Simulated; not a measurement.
# NbN: stress in a strained cell

NbN is deformed so: equal xx and yy strain of +2 %. What stress and forces result, by LAPW, PAW and all-electron datasets made for the crystal?

Program: an electronic-structure code. Level of theory: DFT PBEsol, scalar-relativistic. These are calculated values, not measurements.

**1. Starting point**

The structure is hexagonal, space group P6_3/mmc (No. 194). Conventional cell: a = 2.967 Å, b = 2.967 Å, c = 5.538 Å, α = 90.00°, β = 90.00°, γ = 120.00°. Nb (site symmetry -6m2) has 6 N at 2.20 Å as nearest neighbours. N (site symmetry -3m) is surrounded by 6 Nb at 2.20 Å.

Coordinates:

```cif
data_structure
_symmetry_space_group_name_H-M 'P 1'
_symmetry_Int_Tables_number 1
_cell_length_a 2.9670
_cell_length_b 2.9670
_cell_length_c 5.5380
_cell_angle_alpha 90.000
_cell_angle_beta 90.000
_cell_angle_gamma 120.000
_cell_volume 42.22
loop_
_atom_site_label
_atom_site_type_symbol
_atom_site_fract_x
_atom_site_fract_y
_atom_site_fract_z
_atom_site_occupancy
Nb1 Nb 0.33333 0.66667 0.25000 1
Nb2 Nb 0.66667 0.33333 0.75000 1
N1 N 0.00000 0.00000 0.00000 1
N2 N 0.00000 0.00000 0.50000 1
```

Atoms are numbered in the order of the input: Nb1, Nb2, N3, N4.

**2. After the deformation**

Space group P6_3/mmc before, P6_3/mmc after.

**3. All-electron LAPW**

Input file input.yaml:

```yaml
crystal:
  lattice:
    - [3.0263411602, 0.0, 0.0]
    - [-1.5131705802, 2.6208883253, 0.0]
    - [0.0, 0.0, 5.538]
  atoms:
    - { symbol: Nb, position: [0.3333333333, 0.6666666667, 0.25] }
    - { symbol: Nb, position: [0.6666666667, 0.3333333333, 0.75] }
    - { symbol: "N", position: [0.0, 0.0, 0.0] }
    - { symbol: "N", position: [0.0, 0.0, 0.5] }
kpoints:
  mp_grid: { grid: [14, 14, 7] }
  band_path:
    path:
      - [0.0, 0.0, 0.0]
      - [0.5, 0.0, 0.0]
      - [0.3333333333, 0.3333333333, 0.0]
      - [0.0, 0.0, 0.0]
      - [0.0, 0.0, 0.5]
      - [0.5, 0.0, 0.5]
      - [0.3333333333, 0.3333333333, 0.5]
      - [0.0, 0.0, 0.5]
      - [0.5, 0.0, 0.5]
    npoints: 5
scf:
  occupations: { method: fermi_dirac, width: 0.05 }
hamiltonian:
  xc: pbesol
  pseudopotentials: { kind: all_electron, lapw: { basis_error: 0.0005 } }
output:
  forces: true
  stress: true
  eigenvalues: true
```

On the command line:

```console
$ dft run input.yaml --threads 1 --pin off --max-ram 6144MiB --backend cpu --events-out ev --progress --plain --runs-dir out
```

Log, shortened:

```text
LAPW: plane waves up to 9.294 Å⁻¹, error target 5.0e-4 eV per atom; small_component_spin mean_spin; N in spheres of 1.016 Å, 7 of its electrons in bands, Dirac shells []; Nb in spheres of 1.214 Å, 31 of its electrons in bands, Dirac shells []
[...]
Pseudopotentials: kind: all_electron
Pseudopotential: Nb, LAPW, valence charge 31, Koelling and Harmon's equation, gaussian nucleus
Pseudopotential: N, LAPW, valence charge 7, Koelling and Harmon's equation, gaussian nucleus
Functional definition: PBEsol
[...]
Crystal: 4 atoms, lattice volume = 43.926 Å³
Basis set: ecut = 329.06610416608225 eV, 611 PW (Γ), exchange–correlation at level 2
Bands: 46, of which v1, the nominal top of the filled ones, is band 38 counted from 1 (37 counted from 0)
Symmetry: 24 space group operations
Space group: P63/mmc (ITA 194), of the structure as read, at distance tolerance 3.5e-5 Å
k-points: 96 of 1372
[...]
SCF iter   1: F=—  HF=-210758.335253 eV  |F-HF|=—  |Δ(HF+E_count)|=         —  Δρ=1.55e-1  dr2=1.30e1  ethr=1.71e-2  ⟨swp⟩=2.0  Hψ=29146  notcnv=0
[...]
the basis was enlarged: its passes take 1.1 MiB over the memory plan, 1 of 1 planned eigensolver slots
[...]
SCF iter  10: F=-210752.181821 eV  HF=-210752.181821 eV  |F-HF|=7.54e-9  |Δ(HF+E_count)|=   1.32e-7  Δρ=5.16e-6  dr2=1.39e-8  ethr=3.57e-10  ⟨swp⟩=2.0  Hψ=13468  notcnv=0
[...]
NSCF: frozen V_eff on 41 k-points
SCF converged after 10 iterations
Free energy (F): -210752.181821 eV
[...]
E sigma→0 (E₀):  -210752.178313 eV
Entropy (-TS):   -0.007015 eV (-1.754 meV/atom)
Fermi energy:    21.182034 eV
[...]
--- Forces (eV/Å), atoms counted from 1 ---
  atom   1  Nb    -0.00000000     0.00000000     0.00000000
  atom   2  Nb     0.00000000    -0.00000000     0.00000000
  atom   3  N      0.00000000     0.00000000     0.00000000
  atom   4  N      0.00000000    -0.00000000     0.00000000
[...]
--- Stress (GPa, compression-positive) ---
      -18.001733       0.000000       0.000000
        0.000000     -18.001733       0.000000
        0.000000       0.000000     -10.472048
  P = ⅓ Tr σ = -15.4918 GPa (-154.918 kbar)
--- Band table (eV; the first three rows and the last of 96) ---
[...]
```

It took 87 s on 1 thread of Arm Neoverse V1, shared host; peak memory 0.77 GiB.

In short: pressure -15.49 GPa; no gap.

**4. Frozen-core PAW**

Input file input.yaml:

```yaml
crystal:
  lattice:
    - [3.0263411602, 0.0, 0.0]
    - [-1.5131705802, 2.6208883253, 0.0]
    - [0.0, 0.0, 5.538]
  atoms:
    - { symbol: Nb, position: [0.3333333333, 0.6666666667, 0.25] }
    - { symbol: Nb, position: [0.6666666667, 0.3333333333, 0.75] }
    - { symbol: "N", position: [0.0, 0.0, 0.0] }
    - { symbol: "N", position: [0.0, 0.0, 0.5] }
kpoints:
  mp_grid: { grid: [14, 14, 7] }
scf:
  occupations: { method: fermi_dirac, width: 0.05 }
hamiltonian:
  xc: pbesol
  pseudopotentials: { kind: paw }
output:
  forces: true
  stress: true
  eigenvalues: true
  efg: { contact_densities: true }
  write_density: true
  write_potential: true
  elf: true
  volumetric_format: npy
```

On the command line:

```console
$ dft run input.yaml --threads 1 --pin off --max-ram 6144MiB --backend cpu --events-out ev --progress --plain --runs-dir out
```

Log, shortened:

```text
Nb: output.efg is read without spin–orbit coupling, which moves field gradients at and beside such atoms by some per cent and up to a factor of two; PAW files take it under magnetization.noncollinear and magnetization.spin_orbit
[...]
Pseudopotentials: kind: paw
Pseudopotential: Nb, paw, valence charge 13, recommended cutoff 420 eV (normal)
Pseudopotential: N, paw, valence charge 5, recommended cutoff 420 eV (normal)
[... 1 set-up line as earlier in the session ...]
[...]
Crystal: 4 atoms, lattice volume = 43.926 Å³
Basis set: ecut = 420 eV, 847 PW (Γ), exchange–correlation on 48×48×80 points (8 copies of the dense FFT grid, shifted against one another)
Bands: 22, of which v1, the nominal top of the filled ones, is band 18 counted from 1 (17 counted from 0)
[... 2 set-up lines as earlier in the session ...]
k-points: 96 of 1372
[...]
--- Stress (GPa, compression-positive) ---
      -18.020644       0.000000       0.000000
        0.000000     -18.020644       0.000000
        0.000000       0.000000     -10.434910
  P = ⅓ Tr σ = -15.4921 GPa (-154.921 kbar)
--- PAW observables at the nuclei: V_zz in 10²¹ V/m², potentials from the cell's mean, atoms counted from 1 ---
  atom   1  Nb V_zz =    +3.979168   η = 0.0000   by run symmetry: allowed
            electrostatic potential = -6144.459455 V   contact ρ = 540025.556846 e/Å³
  atom   2  Nb V_zz =    +3.979168   η = 0.0000   by run symmetry: allowed
            electrostatic potential = -6144.459455 V   contact ρ = 540025.556846 e/Å³
  atom   3  N  V_zz =    -1.047148   η = 0.0000   by run symmetry: allowed
            electrostatic potential = -524.700595 V   contact ρ = 1404.243348 e/Å³
  atom   4  N  V_zz =    -1.047148   η = 0.0000   by run symmetry: allowed
            electrostatic potential = -524.700595 V   contact ρ = 1404.243348 e/Å³
--- Band table (eV; the first three rows and the last of 96) ---
[... band rows left out ...]
[...]
```

Run time: 7.7 s. Hardware: 1 thread of Arm Neoverse V1, shared host; peak memory 0.4 GiB.

Read from it: pressure -15.49 GPa; no gap; Vzz Nb1 3.98 (η = 0.00), N3 -1.05 (η = 0.00) (10²¹ V/m²).

Density in a lattice plane of the grid's cell (edges 3.03 and 5.54 Å, at 0.000 of the third edge), which holds N.

Values in e/Å³, 12 rows by 6 columns:
```
2.54 1.26 0.37 0.22 0.37 1.26
0.57 0.43 0.43 0.60 0.43 0.43
0.23 0.26 0.62 1.18 0.62 0.26
0.57 0.43 0.43 0.60 0.43 0.43
2.54 1.26 0.37 0.22 0.37 1.26
3.48 2.19 0.42 0.18 0.42 2.19
2.54 1.26 0.37 0.22 0.37 1.26
0.57 0.43 0.43 0.60 0.43 0.43
0.23 0.26 0.62 1.18 0.62 0.26
0.57 0.43 0.43 0.60 0.43 0.43
2.54 1.26 0.37 0.22 0.37 1.26
3.48 2.19 0.42 0.18 0.42 2.19
```
Columns run along the first of these edges and rows up along the second, over one cell in 6 and 12 even steps from the bottom left corner. Atoms in the plane (fractional): N at (0.00, 0.00), N at (0.00, 0.50).

ELF in the same plane.

Ten even steps from '0' (0.01) to '9' (0.79):
```
46997411147996
99985210125899
88742122212478
43222345432223
11112467642111
43222345432223
88742122212478
99985210125899
46997411147996
02898521258982
46997411147996
99985210125899
88742122212478
43222345432223
11112467642111
43222345432223
88742122212478
99985210125899
46997411147996
02898521258982
```
Columns run along the first of these edges and rows up along the second, over one cell in 14 and 20 even steps from the bottom left corner. Atoms in the plane (fractional): N at (0.00, 0.00), N at (0.00, 0.50).

Both are smooth fields of the valence electrons: close to the nuclei they are not physical.

The highest ELF values outside the cores: 0.81 in the shell around N, 0.6 Å from N; 0.65 between the atoms, 1.7 Å from Nb.

**5. All-electron PAW on datasets made for the crystal**

Edit input.yaml of step 4 so:

```diff
@@ -16,3 +16,3 @@
   xc: pbesol
-  pseudopotentials: { kind: paw }
+  pseudopotentials: { kind: all_electron, datasets: crystal }
 output:
@@ -22,5 +22 @@
   efg: { contact_densities: true }
-  write_density: true
-  write_potential: true
-  elf: true
-  volumetric_format: npy
```

On the command line:

```console
$ dft run input.yaml --threads 1 --pin off --max-ram 6144MiB --backend cpu --events-out ev --progress --plain --runs-dir out
```

Log, shortened:

```text
[...]
band count auto-derived: 29 (N_el = 36.0; filled up to band 18; 22 by the electrons, moments and atoms)
Nb: output.efg is read without spin–orbit coupling, which moves field gradients at and beside such atoms by some per cent and up to a factor of two; PAW files take it under magnetization.noncollinear and magnetization.spin_orbit
[...]
[... 1 set-up line as earlier in the session ...]
Pseudopotential: Nb, paw, valence charge 13, recommended cutoff 340 eV (normal), Koelling and Harmon's equation, gaussian nucleus
Pseudopotential: N, paw, valence charge 5, recommended cutoff 340 eV (normal), Koelling and Harmon's equation, gaussian nucleus
[... 1 set-up line as earlier in the session ...]
[...]
Crystal: 4 atoms, lattice volume = 43.926 Å³
Basis set: ecut = 340 eV, 647 PW (Γ), exchange–correlation on 40×40×72 points (8 copies of the dense FFT grid, shifted against one another)
[...]
--- Stress (GPa, compression-positive) ---
      -18.000535       0.000000       0.000000
        0.000000     -18.000535       0.000000
        0.000000       0.000000     -10.470583
  P = ⅓ Tr σ = -15.4906 GPa (-154.906 kbar)
--- PAW observables at the nuclei: V_zz in 10²¹ V/m², potentials from the cell's mean, atoms counted from 1 ---
  atom   1  Nb V_zz =    +4.053400   η = 0.0000   by run symmetry: allowed
            electrostatic potential = -6142.660020 V   contact ρ = 540080.459438 e/Å³
  atom   2  Nb V_zz =    +4.053400   η = 0.0000   by run symmetry: allowed
            electrostatic potential = -6142.660020 V   contact ρ = 540080.459438 e/Å³
  atom   3  N  V_zz =    -1.034961   η = 0.0000   by run symmetry: allowed
            electrostatic potential = -523.939139 V   contact ρ = 1404.499435 e/Å³
  atom   4  N  V_zz =    -1.034961   η = 0.0000   by run symmetry: allowed
            electrostatic potential = -523.939139 V   contact ρ = 1404.499435 e/Å³
--- Band table (eV; the first three rows and the last of 96) ---
[... band rows left out ...]
[...]
```

Run time: 26 s. Hardware: 1 thread of Arm Neoverse V1, shared host; peak memory 0.7 GiB.

In short: pressure -15.49 GPa; no gap; Vzz Nb1 4.05 (η = 0.00), N3 -1.03 (η = 0.00) (10²¹ V/m²).

**6. Side by side**

Stress (GPa, compression positive):

```tsv
method	xx	yy	zz	yz	xz	xy
LAPW	-18.00	-18.00	-10.47	0.00	0.00	0.00
PAW	-18.02	-18.02	-10.43	0.00	0.00	0.00
crystal datasets	-18.00	-18.00	-10.47	0.00	0.00	0.00
```

| method | pressure (GPa) | Vzz Nb1 (10²¹ V/m²) | Vzz N3 (10²¹ V/m²) | SCF cycles, all passes |
| --- | --- | --- | --- | --- |
| LAPW | -15.49 | – | – | 10 |
| PAW | -15.49 | 3.98 | -1.05 | 7 |
| crystal datasets | -15.49 | 4.05 | -1.03 | 9 |

**7. Summary of results**

| quantity | value |
| --- | --- |
| pressure | LAPW -15.49, PAW -15.49, crystal datasets -15.49 GPa |
| largest shear or deviatoric stress (LAPW) | 5.02 GPa |

The largest part of the stress beyond the pressure is 5.02 GPa in size, in the zz component; the atoms are carried along and not relaxed. No run of the undeformed cell stands beside it, so the pressure holds what the given cell had before the change. PAW: stress within 0.04 GPa of LAPW. Crystal datasets: stress within 0.01 GPa of LAPW.
